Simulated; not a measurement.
# Nb3Ga: what a guessed cell relaxes into, part 2 of 2

The task: take a trial cell of Nb3Ga to zero force and stress.

DFT PBE, scalar-relativistic, plane waves, PAW. Earlier steps stand in the parts before.

**4. Final relaxation**

The end of the coarse run is made exact in the group found at a tolerance of 0.06 Å and reduced to its primitive cell.

The input, input.yaml:

```yaml
crystal:
  lattice:
    - [4.1141855914, 0.0, 0.0]
    - [0.0, 4.1141855914, 0.0]
    - [0.0, 0.0, 4.1141855914]
  atoms:
    - { symbol: Nb, position: [0.5, 0.0, 0.5] }
    - { symbol: Nb, position: [0.0, 0.5, 0.5] }
    - { symbol: Nb, position: [0.5, 0.5, 0.0] }
    - { symbol: Ga, position: [0.0, 0.0, 0.0] }
basis:
  ecutwfc: 420
kpoints:
  mp_grid: { grid: [12, 12, 12] }
hamiltonian:
  xc: pbe
scf:
  occupations: { method: gaussian, width: 0.1 }
output:
  forces: true
  stress: true
  eigenvalues: true
relax:
  adjacent_minimum: "off"
  f_tol: 0.01
  max_steps: 80
  cell: { stress_tol: 0.05 }
```

Command:

```
dft run input.yaml --threads 1 --pin off --max-ram 2048MiB --backend cpu --events-out ev --progress --plain --runs-dir out
```

Log:

```text
Warning: RAYON_NUM_THREADS=1 ignored (pool sized by the plan → 1); use --threads N
Engine: dft, aarch64-unknown-linux-gnu
Pseudopotentials: kind: paw
Pseudopotential: Nb, paw, valence charge 13, recommended cutoff 420 eV (normal), Nb.paw
Pseudopotential: Ga, paw, valence charge 13, recommended cutoff 420 eV (normal), Ga.paw
Functional definition: PBE
  parameter kappa = 0.804
  parameter beta = 0.06672455060314922
  exchange = pbe_x(kappa = kappa, mu = beta*pi^2/3)
  correlation = pbe_c(beta = beta)
Crystal: 4 atoms, lattice volume = 69.639 Å³
Basis set: ecut = 420 eV, 1357 PW (Γ), exchange–correlation on 60×60×60 points (8 copies of the dense FFT grid, shifted against one another)
Bands: 32, of which v1, the nominal top of the filled ones, is band 26 counted from 1 (25 counted from 0)
Symmetry: 48 space group operations
Space group: Pm-3m (ITA 221), of the structure as read, at distance tolerance 4.1e-5 Å
k-points: 84 of 1728
Non-local potential: Nb, projectors of the file, l = 0: 3, l = 1: 2, l = 2: 2, l = 3: 1
Non-local potential: Ga, projectors of the file, l = 0: 2, l = 1: 2, l = 2: 3, l = 3: 1
PAW form: soft (Blöchl's): semilocal exchange-correlation on the pseudo side does not see the compensation charge
PAW one-centre angular grid: Nb, 590 points (default); XC on 64 Gauss nodes
PAW one-centre angular grid: Ga, 590 points (default); XC on 64 Gauss nodes
Initial density: superposition of atomic densities (neutral atoms: chi_scale 0, normalization atom), corrected by the library's trained network
Initial wavefunctions: pseudopotential atomic-orbital guess
Functional: x = pbe(κ = 0.804, μ = 0.2195149727645171), c = pbe(β = 0.06672455060314922)
SCF iter   1: F=—  HF=-17440.404523 eV  |F-HF|=—  |Δ(HF+E_count)|=         —  Δρ=4.91e-3  dr2=1.88e-2  ethr=1.77e-3  ⟨swp⟩=5.2  Hψ=10924  notcnv=0
preconditioner: auto → Kerker (q_TF=auto, 2.599 Å⁻¹)  [metal: Δε(μ)=0.006 eV  Ē_g=8.494 eV  σ=0.100 eV  W_gap=0.03  n_scr=18 (ndim 8)  ℏωp=23.5 eV  f_vac=0.000  D(μ)=5.12/eV (n_scr^D=56)]
SCF iter   2: F=—  HF=-17440.399133 eV  |F-HF|=—  |Δ(HF+E_count)|=   5.39e-3  Δρ=2.49e-3  dr2=5.28e-3  ethr=3.61e-5  ⟨swp⟩=1.2  Hψ=3529  notcnv=0
SCF iter   3: F=—  HF=-17440.397524 eV  |F-HF|=—  |Δ(HF+E_count)|=   1.61e-3  Δρ=9.33e-4  dr2=5.45e-4  ethr=1.01e-5  ⟨swp⟩=2.0  Hψ=3822  notcnv=0  defer=1
SCF iter   4: F=—  HF=-17440.397138 eV  |F-HF|=—  |Δ(HF+E_count)|=   3.86e-4  Δρ=3.00e-4  dr2=5.65e-5  ethr=1.05e-6  ⟨swp⟩=2.0  Hψ=3535  notcnv=0  defer=2
SCF iter   5: F=—  HF=-17440.397110 eV  |F-HF|=—  |Δ(HF+E_count)|=   2.73e-5  Δρ=7.39e-5  dr2=2.43e-6  ethr=1.09e-7  ⟨swp⟩=2.0  Hψ=3618  notcnv=0  defer=2
SCF iter   6: F=—  HF=-17440.397110 eV  |F-HF|=—  |Δ(HF+E_count)|=   5.10e-7  Δρ=1.36e-5  dr2=8.12e-8  ethr=1.92e-10  ⟨swp⟩=6.4  Hψ=11911  notcnv=0
SCF iter   7: F=-17440.397110 eV  HF=-17440.397110 eV  |F-HF|=1.43e-9  |Δ(HF+E_count)|=   7.07e-8  Δρ=3.46e-6  dr2=5.86e-9  ethr=1.56e-10  ⟨swp⟩=4.0  Hψ=8092  notcnv=0
SCF 1 converged in 7 iterations: F = -17440.397110 eV  dr2 = 5.86e-9
relax step   1: F+E_penalty+E_count = -17440.39710991 eV  Δ(F+E_penalty+E_count) = +0.000e0 eV  max|allowed force component| = 1.676e-28 eV/Å  Δτ_max = 0.0000 Å  P = -0.730 GPa  Ω = 69.639 Å³  (7 SCF iters, dr2 threshold 1.00e-7 eV, accepted)
Crystal: 4 atoms, lattice volume = 68.583 Å³
Initial density: handed on by an earlier stage of this run
Initial wavefunctions: those handed on with the density
iter 1 solved again at ethr=5.85e-7 eV; its pass at ethr=3.10e-3 eV (dr2=3.04e-4 eV) is discarded
SCF iter   1: F=—  HF=-17440.394153 eV  |F-HF|=—  |Δ(HF+E_count)|=         —  Δρ=7.85e-4  dr2=3.10e-4  ethr=5.85e-7  ⟨swp⟩=1.1  Hψ=13143  notcnv=0
preconditioner: auto → Kerker (q_TF=auto, 2.605 Å⁻¹)  [metal: Δε(μ)=0.021 eV  Ē_g=8.606 eV  σ=0.100 eV  W_gap=0.12  n_scr=18 (ndim 8)  ℏωp=23.7 eV  f_vac=0.000  D(μ)=5.20/eV (n_scr^D=56)]
SCF iter   2: F=—  HF=-17440.394121 eV  |F-HF|=—  |Δ(HF+E_count)|=   3.16e-5  Δρ=4.05e-4  dr2=8.51e-5  ethr=5.85e-7  ⟨swp⟩=2.0  Hψ=3192  notcnv=0
SCF iter   3: F=—  HF=-17440.394115 eV  |F-HF|=—  |Δ(HF+E_count)|=   6.18e-6  Δρ=1.82e-4  dr2=2.04e-5  ethr=1.64e-7  ⟨swp⟩=2.0  Hψ=3477  notcnv=0
SCF iter   4: F=—  HF=-17440.394105 eV  |F-HF|=—  |Δ(HF+E_count)|=   9.44e-6  Δρ=4.59e-5  dr2=1.06e-6  ethr=3.91e-8  ⟨swp⟩=2.0  Hψ=3644  notcnv=0
iter 5 did not close the SCF: its close was put off for the readings that it lacked (scf_convergence_deferred on its scf_iter line)
SCF iter   5: F=-17440.394106 eV  HF=-17440.394106 eV  |F-HF|=4.79e-9  |Δ(HF+E_count)|=   6.93e-7  Δρ=8.90e-6  dr2=3.39e-8  ethr=2.03e-9  ⟨swp⟩=2.0  Hψ=3917  notcnv=0
SCF iter   6: F=-17440.394106 eV  HF=-17440.394106 eV  |F-HF|=2.04e-10  |Δ(HF+E_count)|=   5.72e-9  Δρ=1.14e-6  dr2=6.40e-10  ethr=6.53e-11  ⟨swp⟩=2.0  Hψ=8499  notcnv=0
SCF 2 converged in 6 iterations: F = -17440.394106 eV  dr2 = 6.40e-10
relax step   2: F+E_penalty+E_count = -17440.39410613 eV  Δ(F+E_penalty+E_count) = +3.004e-3 eV  max|allowed force component| = 1.045e-29 eV/Å  Δτ_max = 0.0000 Å  P = +1.751 GPa  Ω = 68.583 Å³  energy of the carried Pulay correction = +2.522e-4 eV  (6 SCF iters, dr2 threshold 4.00e-7 eV, rejected (line search))
Crystal: 4 atoms, lattice volume = 69.325 Å³
iter 1 solved again at ethr=5.02e-7 eV; its pass at ethr=3.10e-3 eV (dr2=2.61e-4 eV) is discarded
SCF iter   1: F=—  HF=-17440.397949 eV  |F-HF|=—  |Δ(HF+E_count)|=         —  Δρ=5.54e-4  dr2=1.59e-4  ethr=5.02e-7  ⟨swp⟩=2.0  Hψ=13118  notcnv=0
preconditioner: auto → Kerker (q_TF=auto, 2.601 Å⁻¹)  [metal: Δε(μ)=0.018 eV  Ē_g=8.589 eV  σ=0.100 eV  W_gap=0.10  n_scr=18 (ndim 8)  ℏωp=23.6 eV  f_vac=0.000  D(μ)=5.32/eV (n_scr^D=56)]
SCF iter   2: F=—  HF=-17440.397939 eV  |F-HF|=—  |Δ(HF+E_count)|=   1.09e-5  Δρ=2.86e-4  dr2=4.37e-5  ethr=3.06e-7  ⟨swp⟩=2.0  Hψ=3192  notcnv=0
SCF iter   3: F=—  HF=-17440.397920 eV  |F-HF|=—  |Δ(HF+E_count)|=   1.88e-5  Δρ=1.27e-4  dr2=1.02e-5  ethr=8.40e-8  ⟨swp⟩=2.0  Hψ=3497  notcnv=0
SCF iter   4: F=—  HF=-17440.397915 eV  |F-HF|=—  |Δ(HF+E_count)|=   4.96e-6  Δρ=3.26e-5  dr2=5.41e-7  ethr=1.96e-8  ⟨swp⟩=2.0  Hψ=3637  notcnv=0
SCF iter   5: F=—  HF=-17440.397915 eV  |F-HF|=—  |Δ(HF+E_count)|=   1.86e-7  Δρ=5.96e-6  dr2=1.60e-8  ethr=1.04e-9  ⟨swp⟩=2.0  Hψ=3917  notcnv=0
SCF iter   6: F=—  HF=-17440.397915 eV  |F-HF|=—  |Δ(HF+E_count)|=   2.85e-9  Δρ=8.02e-7  dr2=3.59e-10  ethr=3.07e-11  ⟨swp⟩=2.1  Hψ=3889  notcnv=0
SCF iter   7: F=—  HF=-17440.397915 eV  |F-HF|=—  |Δ(HF+E_count)|=  1.64e-10  Δρ=2.82e-7  dr2=4.24e-11  ethr=1.00e-12  ⟨swp⟩=4.0  Hψ=9270  notcnv=0
SCF iter   8: F=-17440.397915 eV  HF=-17440.397915 eV  |F-HF|=3.64e-12  |Δ(HF+E_count)|=  3.64e-12  Δρ=4.86e-8  dr2=1.80e-12  ethr=1.00e-12  ⟨swp⟩=4.0  Hψ=7687  notcnv=0
SCF 3 converged in 8 iterations: F = -17440.397915 eV  dr2 = 1.80e-12
relax step   3: F+E_penalty+E_count = -17440.39791457 eV  Δ(F+E_penalty+E_count) = -8.047e-4 eV  max|allowed force component| = 1.004e-29 eV/Å  Δτ_max = 0.0000 Å  P = -0.012 GPa  Ω = 69.325 Å³  energy of the carried Pulay correction = +7.464e-5 eV  (8 SCF iters, accepted)
Initial wavefunctions: pseudopotential atomic-orbital guess (no wavefunctions were taken with the density)
iter 1 solved again at ethr=4.27e-9 eV; its pass at ethr=3.10e-3 eV (dr2=2.22e-6 eV) is discarded
SCF iter   1: F=—  HF=-17440.397852 eV  |F-HF|=—  |Δ(HF+E_count)|=         —  Δρ=7.45e-6  dr2=6.55e-9  ethr=4.27e-9  ⟨swp⟩=4.0  Hψ=18052  notcnv=0
preconditioner: auto → Kerker (q_TF=auto, 2.601 Å⁻¹)  [metal: Δε(μ)=0.018 eV  Ē_g=8.579 eV  σ=0.100 eV  W_gap=0.10  n_scr=18 (ndim 8)  ℏωp=23.6 eV  f_vac=0.000  D(μ)=5.32/eV (n_scr^D=56)]
SCF iter   2: F=—  HF=-17440.397838 eV  |F-HF|=—  |Δ(HF+E_count)|=   1.47e-5  Δρ=5.12e-6  dr2=5.55e-9  ethr=1.26e-11  ⟨swp⟩=2.3  Hψ=4733  notcnv=0
SCF iter   3: F=—  HF=-17440.397838 eV  |F-HF|=—  |Δ(HF+E_count)|=   1.51e-9  Δρ=1.54e-6  dr2=4.08e-10  ethr=1.07e-11  ⟨swp⟩=2.0  Hψ=3275  notcnv=0
iter 4 did not close the SCF: its close was put off for the readings that it lacked (scf_convergence_deferred on its scf_iter line)
SCF iter   4: F=-17440.397838 eV  HF=-17440.397838 eV  |F-HF|=1.09e-11  |Δ(HF+E_count)|=  2.80e-10  Δρ=2.62e-7  dr2=2.88e-11  ethr=1.00e-12  ⟨swp⟩=2.3  Hψ=4125  notcnv=0
iter 5 did not close the SCF: its close was put off for the readings that it lacked (scf_convergence_deferred on its scf_iter line)
SCF iter   5: F=-17440.397838 eV  HF=-17440.397838 eV  |F-HF|=3.64e-12  |Δ(HF+E_count)|=  3.27e-11  Δρ=5.74e-8  dr2=9.17e-13  ethr=1.00e-12  ⟨swp⟩=1.8  Hψ=2824  notcnv=0
iter 6 did not close the SCF: its close was put off for the readings that it lacked (scf_convergence_deferred on its scf_iter line)
SCF iter   6: F=-17440.397838 eV  HF=-17440.397838 eV  |F-HF|=0.00e0  |Δ(HF+E_count)|=  3.64e-12  Δρ=1.00e-8  dr2=5.71e-14  ethr=1.00e-12  ⟨swp⟩=1.0  Hψ=2688  notcnv=0
iter 7 did not close the SCF: its close was put off for the readings that it lacked (scf_convergence_deferred on its scf_iter line)
SCF iter   7: F=-17440.397838 eV  HF=-17440.397838 eV  |F-HF|=7.28e-12  |Δ(HF+E_count)|=    0.00e0  Δρ=1.87e-9  dr2=1.69e-15  ethr=1.00e-12  ⟨swp⟩=1.0  Hψ=2688  notcnv=0
SCF iter   8: F=-17440.397838 eV  HF=-17440.397838 eV  |F-HF|=3.64e-12  |Δ(HF+E_count)|=    0.00e0  Δρ=6.24e-10  dr2=1.72e-16  ethr=1.00e-12  ⟨swp⟩=1.0  Hψ=5713  notcnv=0
SCF 4 converged in 8 iterations: F = -17440.397838 eV  dr2 = 1.72e-16
relax step   4: F+E_penalty+E_count = -17440.39783773 eV  Δ(F+E_penalty+E_count) = +7.684e-5 eV  max|allowed force component| = 1.436e-29 eV/Å  Δτ_max = 0.0000 Å  P = -0.012 GPa  Ω = 69.325 Å³  stress off target by 1.19e-2 GPa  SCF on the basis re-selected at this cell (its energy is not comparable with the rows above)  (8 SCF iters)
basis re-selected at this cell: Δ(F+E_penalty+E_count) = +7.684e-5 eV, ΔP = +0.000 GPa vs the last step (what re-selecting the basis moved, of the pressure what is left beyond the Pulay correction that the steps carried, after the strain that the cell walked since its last selection, with what the two solves' SCF thresholds leave and, on support functions, any second-order correction that the steps lacked; it is no measure of the basis error at this ecutwfc). This SCF's stress stands 1.19e-2 GPa from its target on what of the cell is left free (relax.cell.stress_tol is 5.00e-2 GPa) and its largest allowed force component is 1.44e-29 eV/Å (relax.f_tol is 1.00e-2 eV/Å): within both
SCF converged after 8 iterations
Free energy (F): -17440.397838 eV
Harris-Foulkes:  -17440.397838 eV  (|F-HF|=3.64e-12)
Internal energy: -17440.371261 eV  (E = F + TS)
E sigma→0 (E₀):  -17440.384549 eV
Entropy (-TS):   -0.026577 eV (-6.644 meV/atom)
Fermi energy:    16.825483 eV
--- Per-component energies (eV) ---
  E_band       = -191.635083
  E_kinetic    = 1301.798209
  E_local      = -3731.198271  (includes V_loc(G=0)·N_el)
  E_nonlocal   = 783.660642
  E_hartree    = 1442.185041
  E_xc         = -596.852664
  E_vxc        = -698.475193  (∫ρ·V_xc dr)
  E_paw        = -11207.897220  (= ΣΔE_a)
  E_vpaw       = -731.790465  (= ΣTr[D̂ρ^β])
  E_aug_tail   = -0.000088  (compensation charges beyond the density's cutoff)
  E_ewald      = -5432.066911
  E_smearing   = -0.026577  (= −TS)
  E_closure    = 0.000000  (closes the sum)
  Σ components = -17440.397838   (vs F -17440.397838, Δ=0.00e0)
--- Forces (eV/Å), atoms counted from 1 ---
  atom   1  Nb    -0.00000000    -0.00000000     0.00000000
  atom   2  Nb    -0.00000000     0.00000000     0.00000000
  atom   3  Nb     0.00000000    -0.00000000    -0.00000000
  atom   4  Ga    -0.00000000    -0.00000000     0.00000000
  max |Σ_I F_I| component: 9.86e-30 eV/Å
--- Stress (GPa, compression-positive) ---
       -0.011900      -0.000000      -0.000000
       -0.000000      -0.011900       0.000000
       -0.000000       0.000000      -0.011900
  P = ⅓ Tr σ = -0.0119 GPa (-0.119 kbar)
--- Band table (eV; the first three rows and the last of 84) ---
  k-point 0: bands = ["-37.8137", "-37.5485", "-37.5485", "-14.2854", "-14.2854", "-14.2854", "-13.6896", "-13.6896", "-13.6896", "-13.2685", "-13.2685", "-13.2685", "2.4677", "2.4677", "2.4686", "2.4686", "2.4686", "8.1645", "12.1454", "14.0952", "14.0952", "14.2494", "14.2494", "14.2494", "17.8242", "17.8242", "17.8242", "18.6083", "18.6083", "18.6083", "20.6581", "20.6581"]
  k-point 1: bands = ["-37.8098", "-37.5526", "-37.5485", "-14.2758", "-14.2758", "-14.2712", "-13.6931", "-13.6931", "-13.6915", "-13.2880", "-13.2759", "-13.2759", "2.4689", "2.4691", "2.4699", "2.4703", "2.4703", "8.2382", "12.2175", "14.0262", "14.1780", "14.2768", "14.2778", "14.2778", "17.5171", "17.5171", "17.6636", "18.5340", "18.9814", "18.9814", "20.5335", "20.6596"]
  k-point 2: bands = ["-37.7982", "-37.5643", "-37.5483", "-14.2481", "-14.2481", "-14.2294", "-13.7041", "-13.7041", "-13.6965", "-13.3445", "-13.2961", "-13.2961", "2.4695", "2.4728", "2.4748", "2.4748", "2.4762", "8.4539", "12.4214", "13.7996", "14.3521", "14.3521", "14.3555", "14.4203", "17.1116", "17.1116", "17.3559", "18.3311", "19.5081", "19.5081", "20.1609", "20.6503"]
  k-point 83: bands = ["-37.6350", "-37.6350", "-37.6350", "-14.5759", "-14.2482", "-14.2482", "-14.2482", "-13.3514", "-13.3514", "-13.3514", "-13.2545", "-13.2545", "2.4648", "2.4648", "2.4648", "2.5129", "2.5129", "9.5487", "13.8207", "13.8207", "13.8207", "15.8278", "15.8278", "15.8278", "16.7284", "16.7284", "16.7284", "18.4231", "18.4231", "18.4231", "18.7685", "19.4505"]
--- Relaxed structure (3 steps of the walk, 2 accepted, 1 SCFs on fresh bases) ---
  F+E_penalty+E_count = -17440.39783773 eV   max|allowed force component| = 1.436e-29 eV/Å   (the final SCF, on the basis selected at the relaxed cell)
  cell:  # Å, volume = 69.3249 Å³
    - [4.107992713669734, -3.209883240645393e-35, -9.62964972193618e-35]
    - [-1.925929944387236e-34, 4.107992713669734, 3.209883240645393e-35]
    - [-1.6049416203226964e-34, 3.209883240645393e-35, 4.107992713669734]
  atoms:
    - { symbol: Nb, position: [0.5, -7.539201055992561e-48, 0.5] }
    - { symbol: Nb, position: [2.882844016305442e-47, 0.5, 0.5] }
    - { symbol: Nb, position: [0.5, 0.5, -1.1531643341692778e-47] }
    - { symbol: Ga, position: [-2.4791188929188438e-46, -3.237489788606004e-47, 2.6609505111830168e-48] }
```

Wall time 48 s (1 thread of Arm Neoverse V1, shared host); peak memory 0.44 GiB.

The steps of the relaxation:

| step | E - E(step 1) (eV/cell) | largest force component (eV/Å) | pressure (GPa) | volume (Å³) |
| --- | --- | --- | --- | --- |
| 1 | 0.0000 | 0.0000 | -0.73 | 69.64 |
| 2 | 0.0030 | 0.0000 | 1.75 | 68.58 |
| 3 | -0.0008 | 0.0000 | -0.01 | 69.32 |
| 4 | -0.0007 | 0.0000 | -0.01 | 69.32 |

Step 1 is the start. Step 4 repeats the geometry before it on a plane-wave basis chosen anew for that cell, so its energy need not be comparable with the rows above. Step 2 was tried and not accepted.

|  | before | after | change |
| --- | --- | --- | --- |
| a (Å) | 4.114 | 4.108 | -0.2 % |
| b (Å) | 4.114 | 4.108 | -0.2 % |
| c (Å) | 4.114 | 4.108 | -0.2 % |
| volume (Å³/atom) | 17.41 | 17.33 | -0.5 % |
| shortest distance (Å) | 2.909 | 2.905 | -0.2 % |
| space group (0.01 Å) | Pm-3m | Pm-3m | same |

The run keeps the 48 symmetry operations of the start, so it could not have lowered the symmetry.

**5. Changing settings: xc lda, ecutwfc left out**

The input, input.yaml:

```yaml
crystal:
  lattice:
    - [4.1079927137, 0.0, 0.0]
    - [0.0, 4.1079927137, 0.0]
    - [0.0, 0.0, 4.1079927137]
  atoms:
    - { symbol: Nb, position: [0.5, 0.0, 0.5] }
    - { symbol: Nb, position: [0.0, 0.5, 0.5] }
    - { symbol: Nb, position: [0.5, 0.5, 0.0] }
    - { symbol: Ga, position: [0.0, 0.0, 0.0] }
kpoints:
  mp_grid: { grid: [12, 12, 12] }
hamiltonian:
  xc: lda
scf:
  occupations: { method: gaussian, width: 0.1 }
output:
  forces: true
  eigenvalues: true
  stress: true
```

Command:

```
dft run input.yaml --threads 1 --pin off --max-ram 2048MiB --backend cpu --events-out ev --progress --plain --runs-dir out
```

Log (excerpt; [...] marks lines left out):

```text
Warning: RAYON_NUM_THREADS=1 ignored (pool sized by the plan → 1); use --threads N
[...]
[... 3 set-up lines as earlier in the session ...]
Functional definition: SPW92
[...]
Crystal: 4 atoms, lattice volume = 69.325 Å³
Basis set: ecut = 420 eV, 1357 PW (Γ)
Bands: 32, of which v1, the nominal top of the filled ones, is band 26 counted from 1 (25 counted from 0)
[... 2 set-up lines as earlier in the session ...]
k-points: 84 of 1728
[...]
SCF iter   1: F=—  HF=-17035.270060 eV  |F-HF|=—  |Δ(HF+E_count)|=         —  Δρ=7.74e-3  dr2=2.40e-2  ethr=1.77e-3  ⟨swp⟩=5.2  Hψ=10970  notcnv=0
[...]
SCF iter   7: F=-17035.261039 eV  HF=-17035.261039 eV  |F-HF|=1.55e-9  |Δ(HF+E_count)|=   1.35e-9  Δρ=2.06e-6  dr2=3.03e-9  ethr=1.31e-10  ⟨swp⟩=2.0  Hψ=8630  notcnv=0
[...]
SCF converged after 7 iterations
Free energy (F): -17035.261039 eV
[...]
E sigma→0 (E₀):  -17035.247853 eV
Entropy (-TS):   -0.026371 eV (-6.593 meV/atom)
Fermi energy:    16.527240 eV
[...]
--- Forces (eV/Å), atoms counted from 1 ---
  atom   1  Nb     0.00000000    -0.00000000     0.00000000
  atom   2  Nb     0.00000000     0.00000000     0.00000000
  atom   3  Nb     0.00000000     0.00000000     0.00000000
  atom   4  Ga    -0.00000000     0.00000000     0.00000000
[...]
--- Stress (GPa, compression-positive) ---
       -9.683972       0.000000       0.000000
       -0.000000      -9.683972       0.000000
       -0.000000       0.000000      -9.683972
  P = ⅓ Tr σ = -9.6840 GPa (-96.840 kbar)
--- Band table (eV; the first three rows and the last of 84) ---
[...]
```

Wall time 12 s (1 thread of Arm Neoverse V1, shared host); peak memory 0.41 GiB.

| run | ending | energy change | pressure (GPa) | gap (eV) | force (eV/Å) | cycles | time |
| --- | --- | --- | --- | --- | --- | --- | --- |
| step 4 | converged | - | 0.0 | 0.00 | 0.00 | - | 48 s |
| variant | converged | not comparable | -9.7 | 0.00 | 0.00 | 7 | 12 s |

Total energies don't compare across a change of functional; the pressure goes from 0.0 to -9.7 GPa. At this fixed cell a lower pressure means that this functional prefers a smaller volume than the reference.

**6. What came out**

This closing draws on all 2 parts. Changes of volume or cell count from the first structure of part 1.

```
                              quantity                                                                      value
symmetry at the end (tolerance 0.05 Å)                                                space group Pm-3m (No. 221)
                     conventional cell  a = 4.108 Å, b = 4.108 Å, c = 4.108 Å, α = 90.00°, β = 90.00°, γ = 90.00°
                                volume                                                              17.33 Å³/atom
              energy over the elements                                                              -0.13 eV/atom
                       gap on the mesh                                                               none (metal)
```

In words: The space group Pm-3m (No. 221) is kept, and the volume per atom grows by 4.0 % from the first guess. A negative formation energy is needed for stability but isn't enough; other structures and compounds were not set against it here. No finished test with a distortion of lower symmetry is shown, so the end may be a saddle point.
